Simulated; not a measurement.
# Li2Pt: properties at the relaxed cell, part 4 of 4

This session takes Li2Pt and sets out to measure the bulk modulus from energies at several volumes.

DFT PBEsol, scalar-relativistic, plane waves, PAW.

### 7 Volume × 1.10

The input, input.yaml:

```yaml
crystal:
  lattice:
    - [4.3261383684, 0.0, 0.0]
    - [-2.1630691842, 3.7465457274, 0.0]
    - [0.0, 0.0, 2.688421834]
  atoms:
    - { symbol: Li, position: [0.3333333333, 0.6666666667, 0.5] }
    - { symbol: Li, position: [0.6666666667, 0.3333333333, 0.5] }
    - { symbol: Pt, position: [0.0, 0.0, 0.0] }
basis:
  ecutwfc: 420
kpoints:
  mp_grid: { grid: [12, 12, 16] }
hamiltonian:
  xc: pbesol
scf:
  occupations: { method: gaussian, width: 0.1 }
output:
  forces: true
  stress: true
  eigenvalues: true
relax:
  adjacent_minimum: "off"
  f_tol: 0.01
  max_steps: 30
  cell: { stress_tol: 0.1, fix: [volume] }
```

The run is started by

```bash
$ dft run input.yaml --threads 1 --pin off --max-ram 2560MiB --backend cpu --events-out ev --progress --plain --runs-dir out
```

What it wrote:

```text
Warning: RAYON_NUM_THREADS=1 ignored (pool sized by the plan → 1); use --threads N
Engine: dft, x86_64-unknown-linux-gnu
Pseudopotentials: kind: paw
Pseudopotential: Li, paw, valence charge 3, recommended cutoff 420 eV (normal), Li.paw
Pseudopotential: Pt, paw, valence charge 18, recommended cutoff 420 eV (normal), Pt.paw
Functional definition: PBEsol
  exchange = pbesol_x
  correlation = pbesol_c
Crystal: 3 atoms, lattice volume = 43.574 Å³
Basis set: ecut = 420 eV, 903 PW (Γ), exchange–correlation on 60×60×36 points (8 copies of the dense FFT grid, shifted against one another)
Bands: 16, of which v1, the nominal top of the filled ones, is band 12 counted from 1 (11 counted from 0)
Symmetry: 24 space group operations
Space group: P6/mmm (ITA 191), of the structure as read, at distance tolerance 3.5e-5 Å
k-points: 171 of 2304
Non-local potential: Li, projectors of the file, l = 0: 3, l = 1: 2, l = 2: 1
Non-local potential: Pt, projectors of the file, l = 0: 3, l = 1: 2, l = 2: 2, l = 3: 1
PAW form: soft (Blöchl's): semilocal exchange-correlation on the pseudo side does not see the compensation charge
PAW frozen core: Pt, regenerated for the run's functional, and the local potential with it (the file was generated under x = pbe(κ = 0.804, μ = 0.2195149727645171), c = pbe(β = 0.06672455060314922))
PAW one-centre angular grid: Li, 110 points (default); XC on 64 Gauss nodes
PAW one-centre angular grid: Pt, 590 points (default); XC on 64 Gauss nodes
Initial density: superposition of atomic densities (neutral atoms: chi_scale 0, normalization atom), corrected by the library's trained network
Initial wavefunctions: pseudopotential atomic-orbital guess
Functional: x = pbesol(κ = 0.804, μ = 0.12345679012345678), c = pbesol(β = 0.046)
SCF iter   1: F=—  HF=-12791.199532 eV  |F-HF|=—  |Δ(HF+E_count)|=         —  Δρ=2.92e-3  dr2=2.08e-3  ethr=1.77e-3  ⟨swp⟩=4.1  Hψ=11730  notcnv=0
preconditioner: auto → none  [metal: Δε(μ)=0.023 eV  Ē_g=7.541 eV  σ=0.100 eV  W_gap=0.13  n_scr=8 (ndim 8)  ℏωp=19.5 eV  f_vac=0.000  D(μ)=0.59/eV (n_scr^D=0)  sad-step TF]
SCF iter   2: F=—  HF=-12791.198791 eV  |F-HF|=—  |Δ(HF+E_count)|=   7.40e-4  Δρ=1.48e-3  dr2=6.88e-4  ethr=8.68e-6  ⟨swp⟩=2.1  Hψ=5306  notcnv=0
SCF iter   3: F=—  HF=-12791.198374 eV  |F-HF|=—  |Δ(HF+E_count)|=   4.17e-4  Δρ=1.34e-4  dr2=8.21e-6  ethr=2.87e-6  ⟨swp⟩=2.3  Hψ=4367  notcnv=0
SCF iter   4: F=—  HF=-12791.198377 eV  |F-HF|=—  |Δ(HF+E_count)|=   2.71e-6  Δρ=1.96e-5  dr2=1.37e-7  ethr=3.42e-8  ⟨swp⟩=2.5  Hψ=4189  notcnv=0
iter 5 did not close the SCF: its close was put off for the readings that it lacked (scf_convergence_deferred on its scf_iter line)
SCF iter   5: F=-12791.198377 eV  HF=-12791.198377 eV  |F-HF|=1.39e-9  |Δ(HF+E_count)|=   2.64e-8  Δρ=4.26e-6  dr2=7.39e-9  ethr=5.72e-10  ⟨swp⟩=2.3  Hψ=4169  notcnv=0
SCF iter   6: F=-12791.198377 eV  HF=-12791.198377 eV  |F-HF|=1.69e-10  |Δ(HF+E_count)|=   1.22e-9  Δρ=8.01e-7  dr2=3.29e-10  ethr=3.08e-11  ⟨swp⟩=2.4  Hψ=8571  notcnv=0
SCF 1 converged in 6 iterations: F = -12791.198377 eV  dr2 = 3.29e-10
relax step   1: F+E_penalty+E_count = -12791.19837654 eV  Δ(F+E_penalty+E_count) = +0.000e0 eV  max|allowed force component| = 1.850e-17 eV/Å  Δτ_max = 0.0000 Å  P = -5.651 GPa  Ω = 43.574 Å³  fix = [volume]  reactions: volume -5.651 GPa  (6 SCF iters, dr2 threshold 1.00e-7 eV, accepted)
Initial density: handed on by an earlier stage of this run
Initial wavefunctions: those handed on with the density
iter 1 solved again at ethr=1.17e-6 eV; its pass at ethr=3.10e-3 eV (dr2=2.81e-4 eV) is discarded
SCF iter   1: F=—  HF=-12791.199652 eV  |F-HF|=—  |Δ(HF+E_count)|=         —  Δρ=7.66e-4  dr2=1.44e-4  ethr=1.17e-6  ⟨swp⟩=2.1  Hψ=17330  notcnv=0
preconditioner: auto → none  [metal: Δε(μ)=0.005 eV  Ē_g=7.546 eV  σ=0.100 eV  W_gap=0.03  n_scr=8 (ndim 8)  ℏωp=19.5 eV  f_vac=0.000  D(μ)=0.60/eV (n_scr^D=0)]
SCF iter   2: F=—  HF=-12791.199634 eV  |F-HF|=—  |Δ(HF+E_count)|=   1.88e-5  Δρ=3.33e-4  dr2=1.57e-5  ethr=5.98e-7  ⟨swp⟩=1.1  Hψ=2772  notcnv=0
SCF iter   3: F=—  HF=-12791.199634 eV  |F-HF|=—  |Δ(HF+E_count)|=   4.14e-7  Δρ=5.19e-5  dr2=4.17e-7  ethr=6.55e-8  ⟨swp⟩=1.2  Hψ=2894  notcnv=0
iter 4 did not close the SCF: its close was put off for the readings that it lacked (scf_convergence_deferred on its scf_iter line)
SCF iter   4: F=-12791.199634 eV  HF=-12791.199634 eV  |F-HF|=2.60e-9  |Δ(HF+E_count)|=   1.11e-7  Δρ=5.74e-6  dr2=8.00e-9  ethr=1.74e-9  ⟨swp⟩=2.4  Hψ=4294  notcnv=0
iter 5 did not close the SCF: its close was put off for the readings that it lacked (scf_convergence_deferred on its scf_iter line)
SCF iter   5: F=-12791.199634 eV  HF=-12791.199634 eV  |F-HF|=5.46e-11  |Δ(HF+E_count)|=   1.60e-9  Δρ=8.78e-7  dr2=8.89e-11  ethr=3.33e-11  ⟨swp⟩=2.4  Hψ=4254  notcnv=0
SCF iter   6: F=-12791.199634 eV  HF=-12791.199634 eV  |F-HF|=9.09e-12  |Δ(HF+E_count)|=  7.28e-11  Δρ=7.77e-8  dr2=8.42e-13  ethr=1.00e-12  ⟨swp⟩=1.0  Hψ=7786  notcnv=0
SCF 2 converged in 6 iterations: F = -12791.199634 eV  dr2 = 8.42e-13
relax step   2: F+E_penalty+E_count = -12791.19963413 eV  Δ(F+E_penalty+E_count) = -1.258e-3 eV  max|allowed force component| = 4.009e-17 eV/Å  Δτ_max = 0.0000 Å  P = -5.259 GPa  Ω = 43.574 Å³  energy of the carried Pulay correction = +1.530e-5 eV  fix = [volume]  reactions: volume -5.259 GPa  (6 SCF iters, dr2 threshold 3.00e-7 eV, accepted)
iter 1 solved again at ethr=2.71e-7 eV; its pass at ethr=3.10e-3 eV (dr2=6.50e-5 eV) is discarded
SCF iter   1: F=—  HF=-12791.199864 eV  |F-HF|=—  |Δ(HF+E_count)|=         —  Δρ=2.37e-4  dr2=1.37e-5  ethr=2.71e-7  ⟨swp⟩=2.1  Hψ=14792  notcnv=0
preconditioner: auto → none  [metal: Δε(μ)=0.013 eV  Ē_g=7.549 eV  σ=0.100 eV  W_gap=0.07  n_scr=8 (ndim 8)  ℏωp=19.5 eV  f_vac=0.000  D(μ)=0.60/eV (n_scr^D=0)]
SCF iter   2: F=—  HF=-12791.199861 eV  |F-HF|=—  |Δ(HF+E_count)|=   2.75e-6  Δρ=1.03e-4  dr2=1.50e-6  ethr=5.73e-8  ⟨swp⟩=2.1  Hψ=3668  notcnv=0
iter 3 did not close the SCF: its close was put off for the readings that it lacked (scf_convergence_deferred on its scf_iter line)
SCF iter   3: F=-12791.199861 eV  HF=-12791.199861 eV  |F-HF|=2.56e-8  |Δ(HF+E_count)|=   2.01e-8  Δρ=1.79e-5  dr2=6.85e-8  ethr=6.23e-9  ⟨swp⟩=1.2  Hψ=3052  notcnv=0
iter 4 did not close the SCF: its close was put off for the readings that it lacked (scf_convergence_deferred on its scf_iter line)
SCF iter   4: F=-12791.199861 eV  HF=-12791.199861 eV  |F-HF|=2.24e-10  |Δ(HF+E_count)|=   1.01e-9  Δρ=1.84e-6  dr2=7.28e-10  ethr=2.86e-10  ⟨swp⟩=2.2  Hψ=4092  notcnv=0
iter 5 did not close the SCF: its close was put off for the readings that it lacked (scf_convergence_deferred on its scf_iter line)
SCF iter   5: F=-12791.199861 eV  HF=-12791.199861 eV  |F-HF|=9.09e-12  |Δ(HF+E_count)|=  1.26e-10  Δρ=3.12e-7  dr2=9.18e-12  ethr=3.03e-12  ⟨swp⟩=2.5  Hψ=4521  notcnv=0
SCF iter   6: F=-12791.199861 eV  HF=-12791.199861 eV  |F-HF|=0.00e0  |Δ(HF+E_count)|=  1.27e-11  Δρ=1.65e-8  dr2=1.11e-13  ethr=1.00e-12  ⟨swp⟩=1.0  Hψ=6156  notcnv=0
SCF 3 converged in 6 iterations: F = -12791.199861 eV  dr2 = 1.11e-13
relax step   3: F+E_penalty+E_count = -12791.19986093 eV  Δ(F+E_penalty+E_count) = -2.268e-4 eV  max|allowed force component| = 3.701e-17 eV/Å  Δτ_max = 0.0000 Å  P = -5.378 GPa  Ω = 43.574 Å³  energy of the carried Pulay correction = +1.086e-5 eV  fix = [volume]  reactions: volume -5.378 GPa  (6 SCF iters, dr2 threshold 3.00e-7 eV, accepted)
Initial wavefunctions: pseudopotential atomic-orbital guess (no wavefunctions were taken with the density)
iter 1 solved again at ethr=2.21e-8 eV; its pass at ethr=3.10e-3 eV (dr2=5.32e-6 eV) is discarded
SCF iter   1: F=—  HF=-12791.199846 eV  |F-HF|=—  |Δ(HF+E_count)|=         —  Δρ=3.07e-5  dr2=1.52e-8  ethr=2.21e-8  ⟨swp⟩=3.0  Hψ=19329  notcnv=0
preconditioner: auto → none  [metal: Δε(μ)=0.012 eV  Ē_g=7.548 eV  σ=0.100 eV  W_gap=0.07  n_scr=8 (ndim 8)  ℏωp=19.5 eV  f_vac=0.000  D(μ)=0.60/eV (n_scr^D=0)]
SCF iter   2: F=—  HF=-12791.199848 eV  |F-HF|=—  |Δ(HF+E_count)|=   1.31e-6  Δρ=1.52e-5  dr2=3.11e-9  ethr=6.33e-11  ⟨swp⟩=2.0  Hψ=4463  notcnv=0
iter 3 did not close the SCF: its close was put off for the readings that it lacked (scf_convergence_deferred on its scf_iter line)
SCF iter   3: F=-12791.199848 eV  HF=-12791.199848 eV  |F-HF|=1.70e-9  |Δ(HF+E_count)|=   1.13e-7  Δρ=1.83e-6  dr2=4.76e-11  ethr=1.30e-11  ⟨swp⟩=2.5  Hψ=4591  notcnv=0
iter 4 did not close the SCF: its close was put off for the readings that it lacked (scf_convergence_deferred on its scf_iter line)
SCF iter   4: F=-12791.199848 eV  HF=-12791.199848 eV  |F-HF|=1.82e-12  |Δ(HF+E_count)|=   1.69e-9  Δρ=1.67e-7  dr2=4.21e-12  ethr=1.00e-12  ⟨swp⟩=1.0  Hψ=2736  notcnv=0
iter 5 did not close the SCF: its close was put off for the readings that it lacked (scf_convergence_deferred on its scf_iter line)
SCF iter   5: F=-12791.199848 eV  HF=-12791.199848 eV  |F-HF|=5.46e-12  |Δ(HF+E_count)|=  1.09e-11  Δρ=2.78e-8  dr2=2.11e-13  ethr=1.00e-12  ⟨swp⟩=1.0  Hψ=2736  notcnv=0
iter 6 did not close the SCF: its close was put off for the readings that it lacked (scf_convergence_deferred on its scf_iter line)
SCF iter   6: F=-12791.199848 eV  HF=-12791.199848 eV  |F-HF|=7.28e-12  |Δ(HF+E_count)|=  3.64e-12  Δρ=3.74e-9  dr2=2.11e-15  ethr=1.00e-12  ⟨swp⟩=1.0  Hψ=2736  notcnv=0
SCF iter   7: F=-12791.199848 eV  HF=-12791.199848 eV  |F-HF|=5.46e-12  |Δ(HF+E_count)|=    0.00e0  Δρ=3.57e-10  dr2=1.86e-17  ethr=1.00e-12  ⟨swp⟩=1.0  Hψ=6156  notcnv=0
SCF 4 converged in 7 iterations: F = -12791.199848 eV  dr2 = 1.86e-17
relax step   4: F+E_penalty+E_count = -12791.19984770 eV  Δ(F+E_penalty+E_count) = +1.323e-5 eV  max|allowed force component| = 2.005e-17 eV/Å  Δτ_max = 0.0000 Å  P = -5.378 GPa  Ω = 43.574 Å³  fix = [volume]  reactions: volume -5.378 GPa  stress off target by 1.46e-2 GPa on what of the cell is left free  SCF on the basis re-selected at this cell (its energy is not comparable with the rows above)  (7 SCF iters)
basis re-selected at this cell: Δ(F+E_penalty+E_count) = +1.323e-5 eV, ΔP = +0.001 GPa vs the last step (what re-selecting the basis moved, of the pressure what is left beyond the Pulay correction that the steps carried, after the strain that the cell walked since its last selection, with what the two solves' SCF thresholds leave and, on support functions, any second-order correction that the steps lacked; it is no measure of the basis error at this ecutwfc). This SCF's stress stands 1.46e-2 GPa from its target on what of the cell is left free (relax.cell.stress_tol is 1.00e-1 GPa) and its largest allowed force component is 2.00e-17 eV/Å (relax.f_tol is 1.00e-2 eV/Å): within both
SCF converged after 7 iterations
Free energy (F): -12791.199848 eV
Harris-Foulkes:  -12791.199848 eV  (|F-HF|=5.46e-12)
Internal energy: -12791.196864 eV  (E = F + TS)
E sigma→0 (E₀):  -12791.198356 eV
Entropy (-TS):   -0.002984 eV (-0.995 meV/atom)
Fermi energy:    9.071446 eV
--- Per-component energies (eV) ---
  E_band       = -501.602403
  E_kinetic    = 682.942969
  E_local      = -2787.938870  (includes V_loc(G=0)·N_el)
  E_nonlocal   = 137.180184
  E_hartree    = 1055.952870
  E_xc         = -281.278299
  E_vxc        = -329.513854  (∫ρ·V_xc dr)
  E_paw        = -9356.266518  (= ΣΔE_a)
  E_vpaw       = -316.178751  (= ΣTr[D̂ρ^β])
  E_aug_tail   = 0.000181  (compensation charges beyond the density's cutoff)
  E_ewald      = -2242.076362
  E_core_change = 0.286981  (= ΣΔE_core)
  E_smearing   = -0.002984  (= −TS)
  E_closure    = -0.000000  (closes the sum)
  Σ components = -12791.199848   (vs F -12791.199848, Δ=0.00e0)
--- Forces (eV/Å), atoms counted from 1 ---
  atom   1  Li     0.00000000    -0.00000000    -0.00000000
  atom   2  Li    -0.00000000     0.00000000     0.00000000
  atom   3  Pt     0.00000000    -0.00000000     0.00000000
  max |Σ_I F_I| component: 9.25e-18 eV/Å
--- Stress (GPa, compression-positive) ---
       -5.370583      -0.000000      -0.000000
       -0.000000      -5.370583      -0.000000
       -0.000000      -0.000000      -5.392437
  P = ⅓ Tr σ = -5.3779 GPa (-53.779 kbar)
--- Band table (eV; the first three rows and the last of 171) ---
  k-point 0: bands = ["-88.6026", "-42.7395", "-42.7395", "-42.7041", "-36.1445", "-36.0655", "2.6094", "4.8156", "5.9432", "5.9432", "8.4971", "8.4971", "12.5077", "12.5077", "14.9162", "14.9162"]
  k-point 1: bands = ["-88.6018", "-42.7381", "-42.7381", "-42.7185", "-36.1433", "-36.0645", "2.7338", "4.8925", "5.9803", "5.9803", "8.2868", "8.2868", "12.7668", "12.7668", "14.9355", "14.9355"]
  k-point 2: bands = ["-88.5998", "-42.7596", "-42.7342", "-42.7342", "-36.1400", "-36.0617", "3.0850", "5.1335", "6.0882", "6.0882", "7.7848", "7.7848", "13.4203", "13.4203", "14.9916", "14.9916"]
  k-point 170: bands = ["-88.5833", "-43.0767", "-42.7041", "-42.7041", "-36.0771", "-36.0771", "5.1478", "5.1478", "7.0088", "7.0088", "7.7790", "10.3236", "11.3084", "11.3084", "14.0358", "16.2718"]
--- Relaxed structure (3 steps of the walk, 3 accepted, 1 SCFs on fresh bases) ---
  F+E_penalty+E_count = -12791.19984770 eV   max|allowed force component| = 2.005e-17 eV/Å   (the final SCF, on the basis selected at the relaxed cell)
  cell:  # Å, volume = 43.5741 Å³
    - [4.340561532584782, -1.2627867035406563e-33, 2.9201942519377682e-33]
    - [-2.170280766292391, 3.7590365539079373, -9.309041993461268e-35]
    - [1.8147163400257882e-33, 9.80927751365291e-34, 2.670584913199782]
  atoms:
    - { symbol: Li, position: [0.33333333333333326, 0.6666666666666665, 0.5] }
    - { symbol: Li, position: [0.6666666666666666, 0.33333333333333326, 0.5] }
    - { symbol: Pt, position: [-4.397016569238565e-35, 3.569825240625517e-36, -4.8870520954465145e-36] }
```

Run time: 25 s. Hardware: 1 thread of Intel Xeon Platinum 8259CL at 2.50GHz (Skylake/Cascade Lake), shared host; peak memory 0.47 GiB.

The steps of the relaxation:

```csv
step,E - E(step 1) (eV/cell),largest force component (eV/Å),pressure (GPa),volume (Å³)
1,0.0000,0.0000,-5.65,43.57
2,-0.0013,0.0000,-5.26,43.57
3,-0.0015,0.0000,-5.38,43.57
4,-0.0015,0.0000,-5.38,43.57
```

Step 1 is the start. Step 4 repeats the geometry before it on a plane-wave basis chosen anew for that cell, so its energy need not be comparable with the rows above.

|  | before | after | change |
| --- | --- | --- | --- |
| a (Å) | 4.326 | 4.341 | +0.3 % |
| b (Å) | 4.326 | 4.341 | +0.3 % |
| c (Å) | 2.688 | 2.671 | -0.7 % |
| volume (Å³/atom) | 14.52 | 14.52 | 0.0 % |
| shortest distance (Å) | 2.498 | 2.506 | +0.3 % |
| space group (0.01 Å) | P6/mmm | P6/mmm | same |

Forces and stress were held to the start's 24 operations: a distortion of lower symmetry was not tested.

### 8 The cell scaled to 0.88 of its volume

input.yaml, as its differences from that of step 7:

```diff
@@ -2,5 +2,5 @@
   lattice:
-    - [4.3261383684, 0.0, 0.0]
-    - [-2.1630691842, 3.7465457274, 0.0]
-    - [0.0, 0.0, 2.688421834]
+    - [3.9556287891, 0.0, 0.0]
+    - [-1.9778143946, 3.4256750192, 0.0]
+    - [0.0, 0.0, 2.5725104916]
   atoms:
```

The run is started by

```bash
$ dft run input.yaml --threads 1 --pin off --max-ram 2560MiB --backend cpu --events-out ev --progress --plain --runs-dir out
```

What it wrote, shortened:

```text
[...]
relax step   4: F+E_penalty+E_count = -12791.12319948 eV  Δ(F+E_penalty+E_count) = -1.480e-5 eV  max|allowed force component| = 3.392e-17 eV/Å  Δτ_max = 0.0000 Å  P = +11.135 GPa  Ω = 34.859 Å³  fix = [volume]  reactions: volume +11.135 GPa  stress off target by 1.23e-2 GPa on what of the [...]
SCF converged after 8 iterations
Free energy (F): -12791.123199 eV
[...]
E sigma→0 (E₀):  -12791.121211 eV
[...]
    - [3.9408199797914594, 2.87594283171368e-11, -2.33211376958208e-34]
    - [-1.970409989920636, 3.412850214226302, 1.2274240614606276e-33]
    - [-1.5166709163196195e-34, 8.341690039757906e-34, 2.5918807726938966]
  atoms:
    - { symbol: Li, position: [0.3333333333333333, 0.6666666666666666, 0.49999999999999994] }
    - { symbol: Li, position: [0.6666666666666665, 0.33333333333333326, 0.49999999999999994] }
    - { symbol: Pt, position: [-6.872156146049663e-35, 5.791032892706335e-46, 2.534199512046885e-35] }
```

Run time: 21 s. Hardware: 1 thread of Intel Xeon Platinum 8259CL at 2.50GHz (Skylake/Cascade Lake), shared host; peak memory 0.45 GiB.

### 9 Energy against volume

```csv
volume (Å³/atom),energy above the lowest point (meV/atom),pressure (GPa),gap on the mesh (eV)
11.620,49.7,11.13,0.00
12.016,26.4,7.70,0.00
12.412,11.1,4.73,0.00
12.808,2.6,2.18,0.00
13.204,0.0,-0.01,0.00
13.600,2.4,-1.91,0.00
13.997,9.2,-3.54,0.00
14.525,24.0,-5.38,0.00
```

### 10 What came out

The summary covers parts 1 to 4.

```
                     quantity          value
equilibrium volume of the fit  13.20 Å³/atom
                 bulk modulus         68 GPa
      its pressure derivative            4.0
```

In words: The fit puts the minimum at 13.20 Å³/atom with B = 68 GPa and B' = 4.0. The runs treat Pt without spin-orbit coupling.
